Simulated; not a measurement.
# Molecular dynamics of Cs6Tl2F11

input.yaml

```yaml
accuracy: low
crystal:
  lattice:
    - [6.928316, 0.0, 0.0]
    - [0.0, 6.928316, 0.0]
    - [0.0, 0.0, 10.440635]
  atoms:
    - { symbol: Cs, position: [-0.00624937, 0.00566699, 0.53904362] }
    - { symbol: Cs, position: [0.52975671, 0.03503271, 0.25186169] }
    - { symbol: Cs, position: [0.02761629, 0.50007976, 0.2353962] }
    - { symbol: Tl, position: [0.01454813, -0.08079139, 0.01606181] }
    - { symbol: F, position: [-0.29675443, 0.78716356, -0.04466855] }
    - { symbol: F, position: [0.07927628, 0.08998174, 0.81138443] }
    - { symbol: F, position: [0.84873913, 0.19072747, 0.03128582] }
    - { symbol: F, position: [0.095345, -0.08833213, 0.29419413] }
    - { symbol: F, position: [0.30645356, 0.08786755, 0.03649713] }
    - { symbol: F, position: [0.13251337, -0.40403604, -0.06486935] }
    - { symbol: Cs, position: [0.49352806, 0.48529832, 0.0144165] }
    - { symbol: Cs, position: [-0.04358163, 0.47643099, 0.73758806] }
    - { symbol: Cs, position: [0.53781812, 0.04182794, 0.80680545] }
    - { symbol: Tl, position: [0.46440005, 0.56620124, 0.46915301] }
    - { symbol: F, position: [0.7259094, 0.46975728, 0.41649991] }
    - { symbol: F, position: [0.5153989, 0.64612079, 0.24335659] }
    - { symbol: F, position: [0.38676693, 0.26829842, 0.42346968] }
    - { symbol: F, position: [0.15953947, 0.59196873, 0.50608942] }
    - { symbol: F, position: [0.50123592, 0.70727744, 0.63119634] }
basis:
  ecutwfc: 420.0
kpoints:
  mp_grid: { grid: [1, 1, 1] }
hamiltonian:
  xc: pbe
scf:
  occupations: { method: fermi_dirac, width: 0.05 }
  lower_state_search: "off"
  max_iter: 80
md:
  timestep: 6
  n_steps: 200
  ensemble: nve
  temperature: 1120.0
  initial_velocities: maxwell_boltzmann
  seed: 963544
```

Launched with:

```bash
$ dft run input.yaml --threads 1 --pin off --max-ram 3072MiB --backend cpu --events-out ev --progress --plain --runs-dir out
```

It goes on from the last frame of an earlier run, with new velocities.

Output, in part (step lines):

```
md step     0: t =     0.00 fs  T =  1120.0 K  F+E_penalty+E_count = -65815.76179580 eV  E_kin = 2.605882 eV  conserved = -65813.15591422 eV  (20 SCF iters)
md step     1: t =     6.00 fs  T =  1249.1 K  F+E_penalty+E_count = -65816.08099450 eV  E_kin = 2.906324 eV  conserved = -65813.17467053 eV  (18 SCF iters)
md step     2: t =    12.00 fs  T =  1283.3 K  F+E_penalty+E_count = -65816.15551915 eV  E_kin = 2.985912 eV  conserved = -65813.16960691 eV  (18 SCF iters)
md step     3: t =    18.00 fs  T =  1225.1 K  F+E_penalty+E_count = -65816.01040185 eV  E_kin = 2.850521 eV  conserved = -65813.15988106 eV  (17 SCF iters)
md step     4: t =    24.00 fs  T =  1127.5 K  F+E_penalty+E_count = -65815.77773374 eV  E_kin = 2.623333 eV  conserved = -65813.15440102 eV  (17 SCF iters)
md step     5: t =    30.00 fs  T =  1028.8 K  F+E_penalty+E_count = -65815.54632817 eV  E_kin = 2.393610 eV  conserved = -65813.15271856 eV  (13 SCF iters)
md step     6: t =    36.00 fs  T =   945.4 K  F+E_penalty+E_count = -65815.35260389 eV  E_kin = 2.199676 eV  conserved = -65813.15292803 eV  (13 SCF iters)
md step     7: t =    42.00 fs  T =   885.3 K  F+E_penalty+E_count = -65815.21083473 eV  E_kin = 2.059756 eV  conserved = -65813.15107861 eV  (13 SCF iters)
[... lines left out ...]
md step   200: t =  1200.00 fs  T =  1216.7 K  F+E_penalty+E_count = -65815.98907126 eV  E_kin = 2.830887 eV  conserved = -65813.15818472 eV  (24 SCF iters)
```

The steps, from the saved trajectory:

| time (fs) | T (K) | potential energy less start (eV) | conserved less start (meV/atom) |
| --- | --- | --- | --- |
| 0.0 | 1120 | 0.000 | 0.00 |
| 36.0 | 945 | 0.409 | 0.16 |
| 72.0 | 1397 | -0.652 | -0.41 |
| 108.0 | 1296 | -0.411 | -0.12 |
| 144.0 | 1295 | -0.403 | 0.18 |
| 180.0 | 1605 | -1.142 | -0.69 |
| 216.0 | 1054 | 0.163 | 0.53 |
| 252.0 | 1670 | -1.287 | -0.36 |
| 288.0 | 1087 | 0.084 | 0.40 |
| 324.0 | 1321 | -0.470 | -0.08 |
| 360.0 | 1452 | -0.767 | 0.22 |
| 396.0 | 1318 | -0.456 | 0.22 |
| 432.0 | 1477 | -0.831 | 0.00 |
| 468.0 | 1573 | -1.058 | -0.26 |
| 504.0 | 1307 | -0.440 | -0.22 |
| 540.0 | 1149 | -0.076 | -0.43 |
| 576.0 | 1158 | -0.079 | 0.48 |
| 612.0 | 1762 | -1.496 | -0.16 |
| 648.0 | 1423 | -0.695 | 0.50 |
| 684.0 | 1350 | -0.532 | 0.12 |
| 720.0 | 852 | 0.626 | 0.08 |
| 756.0 | 918 | 0.468 | -0.10 |
| 792.0 | 993 | 0.296 | 0.04 |
| 828.0 | 994 | 0.300 | 0.32 |
| 864.0 | 1063 | 0.132 | 0.00 |
| 900.0 | 1344 | -0.532 | -0.56 |
| 936.0 | 1353 | -0.554 | -0.64 |
| 972.0 | 1424 | -0.696 | 0.57 |
| 1008.0 | 1408 | -0.658 | 0.62 |
| 1044.0 | 1526 | -0.966 | -1.09 |
| 1080.0 | 1267 | -0.348 | -0.36 |
| 1116.0 | 915 | 0.493 | 0.83 |
| 1152.0 | 1228 | -0.254 | -0.19 |
| 1188.0 | 1128 | -0.019 | -0.05 |

The run went to its last step. The conserved energy stayed within 1.5 meV per atom of its start (net change -0.12 meV per atom), so there is no drift, though single steps change it by up to 34 meV in the whole system, a sign of fast motions only just resolved. A run of 1.2 ps of so small a system gives no equilibrium averages. Limits of this set-up: coarse k mesh, odd electron count without spin, low accuracy level.

Mean squared displacements from the first frame to the last, about the centre of mass: Cs 0.63 Å², Tl 0.19 Å², F 5.16 Å².

Last frame:

```xyz
19
Lattice="6.9283 0.0000 0.0000 0.0000 6.9283 0.0000 0.0000 0.0000 10.4406" Properties=species:S:1:pos:R:3
Cs -0.868 -0.028 6.402
Cs 3.719 -0.219 2.476
Cs 0.003 3.334 1.938
Tl 0.234 -0.028 0.192
F -1.498 5.465 -0.108
F 0.707 -0.197 8.644
F 6.085 1.816 -0.432
F -0.078 0.511 2.411
F 2.111 1.313 0.097
F 1.543 -1.596 0.218
Cs 3.416 3.455 -0.322
Cs 0.755 3.577 7.574
Cs 3.191 -0.135 8.312
Tl 3.399 3.737 5.032
F 4.814 1.582 4.897
F 1.565 2.502 5.161
F 3.594 2.938 7.428
F 2.233 5.955 5.694
F 2.583 4.173 2.840
```

Run time: 25 min on 1 thread of Arm Neoverse V1 (shared host), peak memory 0.6 GiB.
